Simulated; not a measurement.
**BGe+ (triplet): PBE, BLYP, r2SCAN, B97M-V, PBE0, B3LYP, wB97M-V, B2PLYP over vertical gaps between states, def2-QZVPP**

Aim: run BGe+ (triplet) with these functionals over vertical gaps between states, and hold them against the top wave-function level at the same points.

The runs use an electronic-structure code, Gaussian basis; def2-QZVPP, all electrons in the functionals, frozen cores in the correlation of double hybrids and RPA.

The runs, in order: PBE, BLYP, r2SCAN, B97M-V, PBE0, B3LYP, wB97M-V, B2PLYP, at charge 1, triplet; charge 1, singlet; charge 1, quintet.

6 further runs of the same task are left out: 6 set aside as unsound or not needed.

## Step 1: What is computed

The geometry is a PBE0/def2-TZVP stationary point (not a proven minimum). No spin-orbit coupling is included. The filled d shell of Ge may be among the frozen orbitals whatever the setting's name suggests; the logs give the count.

2 atoms, charge 1, spin multiplicity 3.

Atoms are counted from 1 here; the program's logs count them from 0.

Bond lengths: Ge1–B2 2.179 Å.

No dispersion term is added; B97M-V, wB97M-V hold VV10 nonlocal correlation. B3LYP takes the VWN-RPA correlation.

The geometry shown and the zero of energy belong to the point charge 1, triplet. The yardstick, RCCSD(T), and other wave-function levels (R restricted, U unrestricted, valence and pair active spaces) come from earlier runs.

## Step 2: PBE, charge 1, triplet

The input, in.yaml:

```yaml
crystal:
  periodic: [false, false, false]
  atoms:
    - {symbol: Ge, position_ang: [0.000000, 0.000000, 0.000000]}
    - {symbol: B, position_ang: [0.000000, 0.000000, 2.178800]}
basis:
  gaussian: {orbitals: "def2-QZVPP.json"}
total_charge: 1
magnetization: {spin_polarized: true, initial_magnetization: 2}
hamiltonian: {xc: {name: PBE}}
output: {orbitals: {seedname: orbitals}}
```

On the command line:

```console
> dft run in.yaml --threads 1 --pin off --events-out ev --progress --plain --max-ram 2393MiB
```

Output:

```text
Functional definition: PBE
  name "PBE"
  cite "Perdew, Burke & Ernzerhof, Phys. Rev. Lett. 77, 3865 (1996) doi:10.1103/PhysRevLett.77.3865"
  parent pbe
  parameter kappa = 0.804
  parameter beta = 0.06672455060314922
  exchange = pbe_x(kappa = kappa, mu = beta*pi^2/3)
  correlation = pbe_c(beta = beta)
694 factors; their error is unknown
mean field evaluation 1: about -57170.3377 eV, gradient 2.0e1 eV
mean field evaluation 2: about -57153.4348 eV, gradient 4.4e1 eV
mean field evaluation 4: about -57171.2955 eV, gradient 1.3e1 eV
mean field evaluation 8: about -57173.0705 eV, gradient 1.3e-1 eV
mean field evaluation 16: about -57173.0621 eV, gradient 1.2e-4 eV
mean field evaluation 32: about -57172.8099 eV, gradient 2.4e-6 eV
mean field evaluation 64: about -57173.0621 eV, gradient 7.0e-6 eV
mean field -57173.06212661 eV, -2101.0712798594 hartree, gradient 7.0e-6 eV, S^2 2.003369; 8 other end points of the search recorded, 0 dependent functions left out
reference -57173.06216785 eV, -2101.0712813750 hartree; 19, 17 occupied and 127, 129 virtual orbitals, 694 factors
Total energy: -57173.06216785 eV, -2101.0712813750 hartree
```

It took 11 s on 1 thread of Arm Neoverse V2, shared host; peak memory 0.26 GiB.

From the report: ⟨S²⟩ of the determinant 2.003 (pure triplet: 2.00).

## Step 3: PBE, charge 1, singlet

in.yaml: that of step 2 with these lines changed.

```diff
@@ -8,3 +8,3 @@
 total_charge: 1
-magnetization: {spin_polarized: true, initial_magnetization: 2}
+magnetization: {spin_polarized: true, initial_magnetization: 0}
 hamiltonian: {xc: {name: PBE}}
```

Same command.

Output (excerpt; [...] marks lines left out):

```text
Functional definition: PBE
  name "PBE"
  cite "Perdew, Burke & Ernzerhof, Phys. Rev. Lett. 77, 3865 (1996) doi:10.1103/PhysRevLett.77.3865"
  parent pbe
[...]
694 factors; their error is unknown
[...]
mean field -57172.86975971 eV, -2101.0642105062 hartree, gradient 4.0e-6 eV, S^2 1.010019; 17 other end points of the search recorded, 0 dependent functions left out
reference -57172.86979891 eV, -2101.0642119469 hartree; 18, 18 occupied and 128, 128 virtual orbitals, 694 factors
Total energy: -57172.86979891 eV, -2101.0642119469 hartree
```

It took 30 s on 1 thread of Arm Neoverse V2, shared host; peak memory 0.28 GiB.

From the report: ⟨S²⟩ of the determinant 1.010 (pure singlet: 0.00). The determinant is far from a pure spin state, so its energy mixes those of several spin states (harmless only where they are near-degenerate, as at dissociation).

From charge 1, triplet: +18.6 kJ/mol.

## Step 4: PBE, charge 1, quintet

in.yaml: that of step 3 with these lines changed.

```diff
@@ -8,3 +8,3 @@
 total_charge: 1
-magnetization: {spin_polarized: true, initial_magnetization: 0}
+magnetization: {spin_polarized: true, initial_magnetization: 4}
 hamiltonian: {xc: {name: PBE}}
```

Launched as before.

Output:

```text
Functional definition: PBE
  name "PBE"
  cite "Perdew, Burke & Ernzerhof, Phys. Rev. Lett. 77, 3865 (1996) doi:10.1103/PhysRevLett.77.3865"
  parent pbe
  parameter kappa = 0.804
  parameter beta = 0.06672455060314922
  exchange = pbe_x(kappa = kappa, mu = beta*pi^2/3)
  correlation = pbe_c(beta = beta)
694 factors; their error is unknown
mean field evaluation 1: about -57165.9546 eV, gradient 2.8e1 eV
mean field evaluation 2: about -57147.6335 eV, gradient 5.3e1 eV
mean field evaluation 4: about -57170.2944 eV, gradient 8.6e0 eV
mean field evaluation 8: about -57170.9552 eV, gradient 1.6e-1 eV
mean field evaluation 16: about -57170.9474 eV, gradient 2.9e-5 eV
mean field -57170.94740526 eV, -2100.9935652835 hartree, gradient 2.9e-5 eV, S^2 6.001892; 0 other end points of the search recorded, 0 dependent functions left out
reference -57170.94744990 eV, -2100.9935669240 hartree; 20, 16 occupied and 126, 130 virtual orbitals, 694 factors
Total energy: -57170.94744990 eV, -2100.9935669240 hartree
```

Wall time 2.3 s (1 thread of Arm Neoverse V2, shared host).

From the report: ⟨S²⟩ of the determinant 6.002 (pure quintet: 6.00).

From charge 1, triplet: +204.0 kJ/mol.

## Step 5: BLYP, charge 1, triplet

in.yaml: that of step 4 with these lines changed.

```diff
@@ -8,4 +8,3 @@
 total_charge: 1
-magnetization: {spin_polarized: true, initial_magnetization: 4}
-hamiltonian: {xc: {name: PBE}}
-output: {orbitals: {seedname: orbitals}}
+magnetization: {spin_polarized: true, initial_magnetization: 2}
+hamiltonian: {xc: {name: BLYP}}
```

The command is unchanged.

Output:

```text
Functional definition: BLYP
  name "BLYP"
  cite "Becke, Phys. Rev. A 38, 3098 (1988) doi:10.1103/PhysRevA.38.3098"
  cite "Lee, Yang & Parr, Phys. Rev. B 37, 785 (1988) doi:10.1103/PhysRevB.37.785"
  parameter beta = 0.0042
  parameter a = 0.04918
  parameter b = 0.132
  parameter c = 0.2533
  parameter d = 0.349
  exchange = b88_x(beta = beta)
  correlation = lyp_c(a = a, b = b, c = c, d = d)
694 factors; their error is unknown
mean field evaluation 1: about -57181.4857 eV, gradient 2.1e1 eV
mean field evaluation 2: about -57162.9433 eV, gradient 4.6e1 eV
mean field evaluation 4: about -57182.2867 eV, gradient 1.4e1 eV
mean field evaluation 8: about -57184.5129 eV, gradient 1.3e-1 eV
mean field evaluation 16: about -57184.5048 eV, gradient 7.1e-5 eV
mean field evaluation 32: about -57184.2179 eV, gradient 7.8e-4 eV
mean field -57184.50483609 eV, -2101.4917916769 hartree, gradient 5.8e-6 eV, S^2 2.002711; 6 other end points of the search recorded, 0 dependent functions left out
reference -57184.50509790 eV, -2101.4918012982 hartree; 19, 17 occupied and 127, 129 virtual orbitals, 694 factors
Total energy: -57184.50509790 eV, -2101.4918012982 hartree
```

Run time: 12 s. Hardware: 1 thread of Arm Neoverse V2, shared host; peak memory 0.25 GiB.

From the report: ⟨S²⟩ of the determinant 2.003 (pure triplet: 2.00).

## Step 6: BLYP, charge 1, singlet

in.yaml: that of step 5 with these lines changed.

```diff
@@ -8,3 +8,3 @@
 total_charge: 1
-magnetization: {spin_polarized: true, initial_magnetization: 2}
+magnetization: {spin_polarized: true, initial_magnetization: 0}
 hamiltonian: {xc: {name: BLYP}}
```

Same command.

Output (excerpt; [...] marks lines left out):

```text
Functional definition: BLYP
  name "BLYP"
  cite "Becke, Phys. Rev. A 38, 3098 (1988) doi:10.1103/PhysRevA.38.3098"
  cite "Lee, Yang & Parr, Phys. Rev. B 37, 785 (1988) doi:10.1103/PhysRevB.37.785"
[...]
694 factors; their error is unknown
[...]
mean field -57184.34926753 eV, -2101.4860746375 hartree, gradient 4.2e-6 eV, S^2 1.007674; 17 other end points of the search recorded, 0 dependent functions left out
reference -57184.34952841 eV, -2101.4860842248 hartree; 18, 18 occupied and 128, 128 virtual orbitals, 694 factors
Total energy: -57184.34952841 eV, -2101.4860842248 hartree
```

Wall time 29 s (1 thread of Arm Neoverse V2, shared host); peak memory 0.28 GiB.

From the report: ⟨S²⟩ of the determinant 1.008 (pure singlet: 0.00). The determinant is far from a pure spin state, so its energy mixes those of several spin states (harmless only where they are near-degenerate, as at dissociation).

From charge 1, triplet: +15.0 kJ/mol.

## Step 7: BLYP, charge 1, quintet

in.yaml: that of step 6 with these lines changed.

```diff
@@ -8,3 +8,3 @@
 total_charge: 1
-magnetization: {spin_polarized: true, initial_magnetization: 0}
+magnetization: {spin_polarized: true, initial_magnetization: 4}
 hamiltonian: {xc: {name: BLYP}}
```

Launched as before.

Output:

```text
Functional definition: BLYP
  name "BLYP"
  cite "Becke, Phys. Rev. A 38, 3098 (1988) doi:10.1103/PhysRevA.38.3098"
  cite "Lee, Yang & Parr, Phys. Rev. B 37, 785 (1988) doi:10.1103/PhysRevB.37.785"
  parameter beta = 0.0042
  parameter a = 0.04918
  parameter b = 0.132
  parameter c = 0.2533
  parameter d = 0.349
  exchange = b88_x(beta = beta)
  correlation = lyp_c(a = a, b = b, c = c, d = d)
694 factors; their error is unknown
mean field evaluation 1: about -57176.4823 eV, gradient 2.9e1 eV
mean field evaluation 2: about -57157.0294 eV, gradient 5.5e1 eV
mean field evaluation 4: about -57180.9610 eV, gradient 1.1e1 eV
mean field evaluation 8: about -57182.0402 eV, gradient 2.5e-2 eV
mean field evaluation 16: about -57182.0323 eV, gradient 7.2e-5 eV
mean field -57182.03231424 eV, -2101.4009281746 hartree, gradient 7.2e-5 eV, S^2 6.001486; 0 other end points of the search recorded, 0 dependent functions left out
reference -57182.03257605 eV, -2101.4009377960 hartree; 20, 16 occupied and 126, 130 virtual orbitals, 694 factors
Total energy: -57182.03257605 eV, -2101.4009377960 hartree
```

Wall time 2.7 s (1 thread of Arm Neoverse V2, shared host).

From the report: ⟨S²⟩ of the determinant 6.001 (pure quintet: 6.00).

From charge 1, triplet: +238.6 kJ/mol.

## Step 8: r2SCAN, charge 1, triplet

in.yaml: that of step 7 with these lines changed.

```diff
@@ -8,3 +8,3 @@
 total_charge: 1
-magnetization: {spin_polarized: true, initial_magnetization: 4}
-hamiltonian: {xc: {name: BLYP}}
+magnetization: {spin_polarized: true, initial_magnetization: 2}
+hamiltonian: {xc: {name: r2SCAN}}
```

Same command.

Output (excerpt; [...] marks lines left out):

```text
Functional definition: r2SCAN
  name "r2SCAN"
  cite "Furness, Kaplan, Ning, Perdew & Sun, J. Phys. Chem. Lett. 11, 8208 (2020) doi:10.1021/acs.jpclett.0c02405"
  cite "Furness, Kaplan, Ning, Perdew & Sun, J. Phys. Chem. Lett. 11, 9248 (2020) doi:10.1021/acs.jpclett.0c03077"
  parent r2scan
[...]
694 factors; their error is unknown
[...]
mean field -57181.76083947 eV, -2101.3909516609 hartree, gradient 4.0e-6 eV, S^2 2.008140; 8 other end points of the search recorded, 0 dependent functions left out
reference -57181.76085542 eV, -2101.3909522470 hartree; 19, 17 occupied and 127, 129 virtual orbitals, 694 factors
Total energy: -57181.76085542 eV, -2101.3909522470 hartree
```

Wall time 30 s (1 thread of Arm Neoverse V2, shared host); peak memory 0.29 GiB.

From the report: ⟨S²⟩ of the determinant 2.008 (pure triplet: 2.00).

## Step 9: r2SCAN, charge 1, singlet

in.yaml: that of step 8 with these lines changed.

```diff
@@ -8,3 +8,3 @@
 total_charge: 1
-magnetization: {spin_polarized: true, initial_magnetization: 2}
+magnetization: {spin_polarized: true, initial_magnetization: 0}
 hamiltonian: {xc: {name: r2SCAN}}
```

Launched as before.

Output (excerpt; [...] marks lines left out):

```text
Functional definition: r2SCAN
  name "r2SCAN"
  cite "Furness, Kaplan, Ning, Perdew & Sun, J. Phys. Chem. Lett. 11, 8208 (2020) doi:10.1021/acs.jpclett.0c02405"
  cite "Furness, Kaplan, Ning, Perdew & Sun, J. Phys. Chem. Lett. 11, 9248 (2020) doi:10.1021/acs.jpclett.0c03077"
  parent r2scan
[...]
694 factors; their error is unknown
[...]
mean field -57181.55210821 eV, -2101.3832809287 hartree, gradient 4.6e-6 eV, S^2 1.022995; 15 other end points of the search recorded, 0 dependent functions left out
reference -57181.55212398 eV, -2101.3832815081 hartree; 18, 18 occupied and 128, 128 virtual orbitals, 694 factors
Total energy: -57181.55212398 eV, -2101.3832815081 hartree
```

Wall time 92 s (1 thread of Arm Neoverse V2, shared host); peak memory 0.32 GiB.

From the report: ⟨S²⟩ of the determinant 1.023 (pure singlet: 0.00). The determinant is far from a pure spin state, so its energy mixes those of several spin states (harmless only where they are near-degenerate, as at dissociation).

From charge 1, triplet: +20.1 kJ/mol.

## Step 10: r2SCAN, charge 1, quintet

in.yaml: that of step 9 with these lines changed.

```diff
@@ -8,3 +8,3 @@
 total_charge: 1
-magnetization: {spin_polarized: true, initial_magnetization: 0}
+magnetization: {spin_polarized: true, initial_magnetization: 4}
 hamiltonian: {xc: {name: r2SCAN}}
```

Same command.

Output:

```text
Functional definition: r2SCAN
  name "r2SCAN"
  cite "Furness, Kaplan, Ning, Perdew & Sun, J. Phys. Chem. Lett. 11, 8208 (2020) doi:10.1021/acs.jpclett.0c02405"
  cite "Furness, Kaplan, Ning, Perdew & Sun, J. Phys. Chem. Lett. 11, 9248 (2020) doi:10.1021/acs.jpclett.0c03077"
  parent r2scan
  parameter k0 = 0.174
  parameter k1 = 0.065
  parameter a1 = 4.9479
  exchange = r2scan_x(k0 = k0, k1 = k1, a1 = a1)
  correlation = r2scan_c
694 factors; their error is unknown
mean field evaluation 1: about -57176.6476 eV, gradient 2.2e1 eV
mean field evaluation 2: about -57163.8243 eV, gradient 4.3e1 eV
mean field evaluation 4: about -57179.8594 eV, gradient 3.8e0 eV
mean field evaluation 8: about -57179.9040 eV, gradient 1.6e-1 eV
mean field evaluation 16: about -57179.8959 eV, gradient 2.8e-4 eV
mean field -57179.89594166 eV, -2101.3224179306 hartree, gradient 3.9e-5 eV, S^2 6.005235; 0 other end points of the search recorded, 0 dependent functions left out
reference -57179.89595880 eV, -2101.3224185604 hartree; 20, 16 occupied and 126, 130 virtual orbitals, 694 factors
Total energy: -57179.89595880 eV, -2101.3224185604 hartree
```

It took 6 s on 1 thread of Arm Neoverse V2, shared host.

From the report: ⟨S²⟩ of the determinant 6.005 (pure quintet: 6.00).

From charge 1, triplet: +179.9 kJ/mol.

## Step 11: B97M-V, charge 1, triplet

in.yaml: that of step 10 with these lines changed.

```diff
@@ -8,3 +8,3 @@
 total_charge: 1
-magnetization: {spin_polarized: true, initial_magnetization: 4}
-hamiltonian: {xc: {name: r2SCAN}}
+magnetization: {spin_polarized: true, initial_magnetization: 2}
+hamiltonian: {xc: {name: B97M-V}}
```

Same command.

Output (excerpt; [...] marks lines left out):

```text
Functional definition: B97M-V
  name "B97M-V"
  cite "Mardirossian & Head-Gordon, J. Chem. Phys. 142, 074111 (2015) doi:10.1063/1.4907719"
  cite "Becke, J. Chem. Phys. 107, 8554 (1997) doi:10.1063/1.475007"
  cite "Vydrov & Van Voorhis, J. Chem. Phys. 133, 244103 (2010) doi:10.1063/1.3521275"
  # Of w^i u^j: cxij and so on, Table III.
[...]
  gx(w, u) = cx00 + cx01*u + cx02*u^2 + (cx10 + cx11*u)*w
  gss(w, u) = css00 + css02*u^2 + css10*w + (css32*w^3 + css42*w^4)*u^2
  gos(w, u) = cos00 + cos01*u + cos03*u^3 + cos10*w + cos32*w^3*u^2
[...]
      + integral(e_c_pw_mod_opposite_spin*gos(b97_w_opposite, b97_u_opposite)) + vv10(b, c)
694 factors; their error is unknown
[...]
mean field -57172.19722180 eV, -2101.0394951939 hartree, gradient 5.0e-6 eV, S^2 2.004248; 9 other end points of the search recorded, 0 dependent functions left out
reference -57172.19728084 eV, -2101.0394973638 hartree; 19, 17 occupied and 127, 129 virtual orbitals, 694 factors
Total energy: -57172.19728084 eV, -2101.0394973638 hartree
```

Wall time 40 s (1 thread of Arm Neoverse V2, shared host); peak memory 0.31 GiB.

From the report: ⟨S²⟩ of the determinant 2.004 (pure triplet: 2.00).

## Step 12: B97M-V, charge 1, singlet

in.yaml: that of step 11 with these lines changed.

```diff
@@ -8,3 +8,3 @@
 total_charge: 1
-magnetization: {spin_polarized: true, initial_magnetization: 2}
+magnetization: {spin_polarized: true, initial_magnetization: 0}
 hamiltonian: {xc: {name: B97M-V}}
```

Same command.

Output (excerpt; [...] marks lines left out):

```text
Functional definition: B97M-V
  name "B97M-V"
  cite "Mardirossian & Head-Gordon, J. Chem. Phys. 142, 074111 (2015) doi:10.1063/1.4907719"
  cite "Becke, J. Chem. Phys. 107, 8554 (1997) doi:10.1063/1.475007"
  cite "Vydrov & Van Voorhis, J. Chem. Phys. 133, 244103 (2010) doi:10.1063/1.3521275"
  # Of w^i u^j: cxij and so on, Table III.
[...]
  gx(w, u) = cx00 + cx01*u + cx02*u^2 + (cx10 + cx11*u)*w
  gss(w, u) = css00 + css02*u^2 + css10*w + (css32*w^3 + css42*w^4)*u^2
  gos(w, u) = cos00 + cos01*u + cos03*u^3 + cos10*w + cos32*w^3*u^2
[...]
      + integral(e_c_pw_mod_opposite_spin*gos(b97_w_opposite, b97_u_opposite)) + vv10(b, c)
694 factors; their error is unknown
[...]
mean field -57171.90137606 eV, -2101.0286230637 hartree, gradient 5.6e-6 eV, S^2 1.011849; 17 other end points of the search recorded, 0 dependent functions left out
reference -57171.90143236 eV, -2101.0286251325 hartree; 18, 18 occupied and 128, 128 virtual orbitals, 694 factors
Total energy: -57171.90143236 eV, -2101.0286251325 hartree
```

Wall time 2.9 min (1 thread of Arm Neoverse V2, shared host); peak memory 0.37 GiB.

From the report: ⟨S²⟩ of the determinant 1.012 (pure singlet: 0.00). The determinant is far from a pure spin state, so its energy mixes those of several spin states (harmless only where they are near-degenerate, as at dissociation).

From charge 1, triplet: +28.5 kJ/mol.

## Step 13: B97M-V, charge 1, quintet

in.yaml: that of step 12 with these lines changed.

```diff
@@ -8,3 +8,3 @@
 total_charge: 1
-magnetization: {spin_polarized: true, initial_magnetization: 0}
+magnetization: {spin_polarized: true, initial_magnetization: 4}
 hamiltonian: {xc: {name: B97M-V}}
```

The command is unchanged.

Output (excerpt; [...] marks lines left out):

```text
Functional definition: B97M-V
  name "B97M-V"
  cite "Mardirossian & Head-Gordon, J. Chem. Phys. 142, 074111 (2015) doi:10.1063/1.4907719"
  cite "Becke, J. Chem. Phys. 107, 8554 (1997) doi:10.1063/1.475007"
  cite "Vydrov & Van Voorhis, J. Chem. Phys. 133, 244103 (2010) doi:10.1063/1.3521275"
  # Of w^i u^j: cxij and so on, Table III.
[...]
  gx(w, u) = cx00 + cx01*u + cx02*u^2 + (cx10 + cx11*u)*w
  gss(w, u) = css00 + css02*u^2 + css10*w + (css32*w^3 + css42*w^4)*u^2
  gos(w, u) = cos00 + cos01*u + cos03*u^3 + cos10*w + cos32*w^3*u^2
[...]
      + integral(e_c_pw_mod_opposite_spin*gos(b97_w_opposite, b97_u_opposite)) + vv10(b, c)
694 factors; their error is unknown
[...]
mean field -57169.92402714 eV, -2100.9559568311 hartree, gradient 3.1e-5 eV, S^2 6.002994; 0 other end points of the search recorded, 0 dependent functions left out
reference -57169.92408976 eV, -2100.9559591324 hartree; 20, 16 occupied and 126, 130 virtual orbitals, 694 factors
Total energy: -57169.92408976 eV, -2100.9559591324 hartree
```

It took 9.5 s on 1 thread of Arm Neoverse V2, shared host.

From the report: ⟨S²⟩ of the determinant 6.003 (pure quintet: 6.00).

From charge 1, triplet: +219.3 kJ/mol.

## Step 14: PBE0, charge 1, triplet

in.yaml: that of step 13 with these lines changed.

```diff
@@ -8,3 +8,4 @@
 total_charge: 1
-magnetization: {spin_polarized: true, initial_magnetization: 4}
-hamiltonian: {xc: {name: B97M-V}}
+magnetization: {spin_polarized: true, initial_magnetization: 2}
+hamiltonian: {xc: {name: PBE0}}
+output: {orbitals: {seedname: orbitals}}
```

The command is unchanged.

Output:

```text
Functional definition: PBE0
  name "PBE0"
  cite "Adamo & Barone, J. Chem. Phys. 110, 6158 (1999) doi:10.1063/1.478522"
  cite "Perdew, Burke & Ernzerhof, Phys. Rev. Lett. 77, 3865 (1996) doi:10.1103/PhysRevLett.77.3865"
  parent pbe
  parameter a = 0.25
  parameter kappa = 0.804
  parameter beta = 0.06672455060314922
  exchange = (1 - a)*pbe_x(kappa = kappa, mu = beta*pi^2/3) + a*exact_x
  correlation = pbe_c(beta = beta)
741 factors; their error is unknown
mean field evaluation 1: about -57172.8169 eV, gradient 1.4e1 eV
mean field evaluation 2: about -57171.9914 eV, gradient 1.8e1 eV
mean field evaluation 4: about -57174.2808 eV, gradient 1.8e0 eV
mean field evaluation 8: about -57174.4308 eV, gradient 5.0e-2 eV
mean field evaluation 16: about -57174.4308 eV, gradient 1.7e-5 eV
mean field -57174.43081638 eV, -2101.1215782807 hartree, gradient 1.6e-5 eV, S^2 2.006483; 1 other end points of the search recorded, 0 dependent functions left out
reference -57174.43084733 eV, -2101.1215794183 hartree; 19, 17 occupied and 127, 129 virtual orbitals, 741 factors
Total energy: -57174.43084733 eV, -2101.1215794183 hartree
```

It took 5.5 s on 1 thread of Arm Neoverse V2, shared host; peak memory 0.27 GiB.

From the report: ⟨S²⟩ of the determinant 2.006 (pure triplet: 2.00).

## Step 15: PBE0, charge 1, singlet

in.yaml: that of step 14 with these lines changed.

```diff
@@ -8,3 +8,3 @@
 total_charge: 1
-magnetization: {spin_polarized: true, initial_magnetization: 2}
+magnetization: {spin_polarized: true, initial_magnetization: 0}
 hamiltonian: {xc: {name: PBE0}}
```

Launched as before.

Output (excerpt; [...] marks lines left out):

```text
Functional definition: PBE0
  name "PBE0"
  cite "Adamo & Barone, J. Chem. Phys. 110, 6158 (1999) doi:10.1063/1.478522"
  cite "Perdew, Burke & Ernzerhof, Phys. Rev. Lett. 77, 3865 (1996) doi:10.1103/PhysRevLett.77.3865"
  parent pbe
[...]
741 factors; their error is unknown
[...]
mean field -57174.25291558 eV, -2101.1150405468 hartree, gradient 5.2e-6 eV, S^2 1.016749; 12 other end points of the search recorded, 0 dependent functions left out
reference -57174.25294503 eV, -2101.1150416294 hartree; 18, 18 occupied and 128, 128 virtual orbitals, 741 factors
Total energy: -57174.25294503 eV, -2101.1150416294 hartree
```

Wall time 39 s (1 thread of Arm Neoverse V2, shared host); peak memory 0.38 GiB.

From the report: ⟨S²⟩ of the determinant 1.017 (pure singlet: 0.00). The determinant is far from a pure spin state, so its energy mixes those of several spin states (harmless only where they are near-degenerate, as at dissociation).

From charge 1, triplet: +17.2 kJ/mol.

(Part 1 of 2 ends here.)
